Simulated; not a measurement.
**Ionisation of Sn²⁺: one atom, several choices of functional**

How much does the choice of functional matter for taking an electron from Sn²⁺? Both Sn²⁺ ([Kr] 4d10 5s2) and Sn³⁺ ([Kr] 4d10 5s1) are run for each choice.

The numbers are computed with a radial shooting solver on a logarithmic mesh, Libxc functionals (Dirac Kohn-Sham, spin-unpolarised, spherical densities, finite nucleus), except any that are marked as measured or tabulated.

### 1 What is computed

| Property | Result |
| --- | --- |
| element | tin (Z = 50) |
| charge | +2 |
| electrons | 48 |
| configuration | [Kr] 4d10 5s2 |
| ion | Sn³⁺, [Kr] 4d10 5s1 |
| choices | LDA (Slater exchange, VWN5 correlation); HCTH/407; XLYP; BLYP; AM05; exchange-only PBE; RPBE; revPBE |

Outer shells as boxes (Hund's rule):

Sn²⁺
```
[Kr] core
4d [↑↓][↑↓][↑↓][↑↓][↑↓]
5s [↑↓]
```

Sn³⁺
```
[Kr] core
4d [↑↓][↑↓][↑↓][↑↓][↑↓]
5s [↑ ]
```

### 2 LDA (Slater exchange, VWN5 correlation): Sn²⁺

Settings of this run:

```text
Z 50
configuration [Kr] 4d10 5s2
relativity Dirac
functional lda,vwn5
spin unpolarised
j_filling energy
nucleus finite rms 4.6519 fm
c 137.035999084
```

### 3 LDA (Slater exchange, VWN5 correlation): Sn³⁺

Settings, as their differences from step 2:

```diff
@@ -1,3 +1,3 @@
 Z 50
-configuration [Kr] 4d10 5s2
+configuration [Kr] 4d10 5s1
 relativity Dirac
```

### 4 HCTH/407: Sn²⁺

Settings of this run:

```text
Z 50
configuration [Kr] 4d10 5s2
relativity Dirac
functional hcth_407
spin unpolarised
j_filling energy
nucleus finite rms 4.6519 fm
c 137.035999084
```

### 5 HCTH/407: Sn³⁺

Settings, as their differences from step 4:

```diff
@@ -1,3 +1,3 @@
 Z 50
-configuration [Kr] 4d10 5s2
+configuration [Kr] 4d10 5s1
 relativity Dirac
```

### 6 XLYP: Sn²⁺

Settings of this run:

```text
Z 50
configuration [Kr] 4d10 5s2
relativity Dirac
functional xlyp
spin unpolarised
j_filling energy
nucleus finite rms 4.6519 fm
c 137.035999084
```

### 7 XLYP: Sn³⁺

Settings, as their differences from step 6:

```diff
@@ -1,3 +1,3 @@
 Z 50
-configuration [Kr] 4d10 5s2
+configuration [Kr] 4d10 5s1
 relativity Dirac
```

### 8 BLYP: Sn²⁺

Settings of this run:

```text
Z 50
configuration [Kr] 4d10 5s2
relativity Dirac
functional b88,lyp
spin unpolarised
j_filling energy
nucleus finite rms 4.6519 fm
c 137.035999084
```

### 9 BLYP: Sn³⁺

Settings, as their differences from step 8:

```diff
@@ -1,3 +1,3 @@
 Z 50
-configuration [Kr] 4d10 5s2
+configuration [Kr] 4d10 5s1
 relativity Dirac
```

### 10 AM05: Sn²⁺

Settings of this run:

```text
Z 50
configuration [Kr] 4d10 5s2
relativity Dirac
functional am05,am05
spin unpolarised
j_filling energy
nucleus finite rms 4.6519 fm
c 137.035999084
```

### 11 AM05: Sn³⁺

Settings, as their differences from step 10:

```diff
@@ -1,3 +1,3 @@
 Z 50
-configuration [Kr] 4d10 5s2
+configuration [Kr] 4d10 5s1
 relativity Dirac
```

### 12 exchange-only PBE: Sn²⁺

Settings of this run:

```text
Z 50
configuration [Kr] 4d10 5s2
relativity Dirac
functional pbe,
spin unpolarised
j_filling energy
nucleus finite rms 4.6519 fm
c 137.035999084
```

### 13 exchange-only PBE: Sn³⁺

Settings, as their differences from step 12:

```diff
@@ -1,3 +1,3 @@
 Z 50
-configuration [Kr] 4d10 5s2
+configuration [Kr] 4d10 5s1
 relativity Dirac
```

### 14 RPBE: Sn²⁺

Settings of this run:

```text
Z 50
configuration [Kr] 4d10 5s2
relativity Dirac
functional rpbe,pbe
spin unpolarised
j_filling energy
nucleus finite rms 4.6519 fm
c 137.035999084
```

### 15 RPBE: Sn³⁺

Settings, as their differences from step 14:

```diff
@@ -1,3 +1,3 @@
 Z 50
-configuration [Kr] 4d10 5s2
+configuration [Kr] 4d10 5s1
 relativity Dirac
```

### 16 revPBE: Sn²⁺

Settings of this run:

```text
Z 50
configuration [Kr] 4d10 5s2
relativity Dirac
functional pbe_r,pbe
spin unpolarised
j_filling energy
nucleus finite rms 4.6519 fm
c 137.035999084
```

### 17 revPBE: Sn³⁺

Settings, as their differences from step 16:

```diff
@@ -1,3 +1,3 @@
 Z 50
-configuration [Kr] 4d10 5s2
+configuration [Kr] 4d10 5s1
 relativity Dirac
```

Before running it: what results should come out? Wanted: for each run, functional; E(Sn²⁺); Δ-SCF; −ε(HOMO); <r> HOMO; error.

**Answer**, as computed:

```tsv
functional	E(Sn²⁺) (hartree)	Δ-SCF (eV)	−ε(HOMO) (eV)	<r> HOMO (bohr)	error (eV)
LDA (Slater exchange, VWN5 correlation)	-6172.73679	31.447	26.526	2.205	+0.94
HCTH/407	-6181.99947	30.933	26.096	2.216	+0.43
XLYP	-6179.25267	31.117	26.165	2.224	+0.61
BLYP	-6178.70504	31.090	26.145	2.221	+0.58
AM05	-6172.96760	30.983	26.116	2.207	+0.48
exchange-only PBE	-6175.48457	30.171	25.231	2.241	-0.34
RPBE	-6178.40793	30.763	25.909	2.221	+0.26
revPBE	-6178.31464	30.798	25.946	2.217	+0.29
```

What this shows: The NIST Atomic Spectra Database lists 30.506 eV (measured). The smallest miss is that of RPBE (+0.26 eV), the largest that of LDA (Slater exchange, VWN5 correlation) (+0.94 eV). The ionisation energies span 1.28 eV, the total energies of Sn²⁺ 252 eV: most of the change in the total cancels in the difference. Spin polarisation and multiplet splitting are left out, so open shells lie too high by an amount that depends on their filling.

**Sources of the measured values.**

From NIST Atomic Spectra Database: ionisation energy of Sn²⁺ 30.506 eV.

Run times: 16 timed runs behind this needed 0.12 to 0.15 s of wall time each (median 0.12 s), on one thread (processor not recorded).
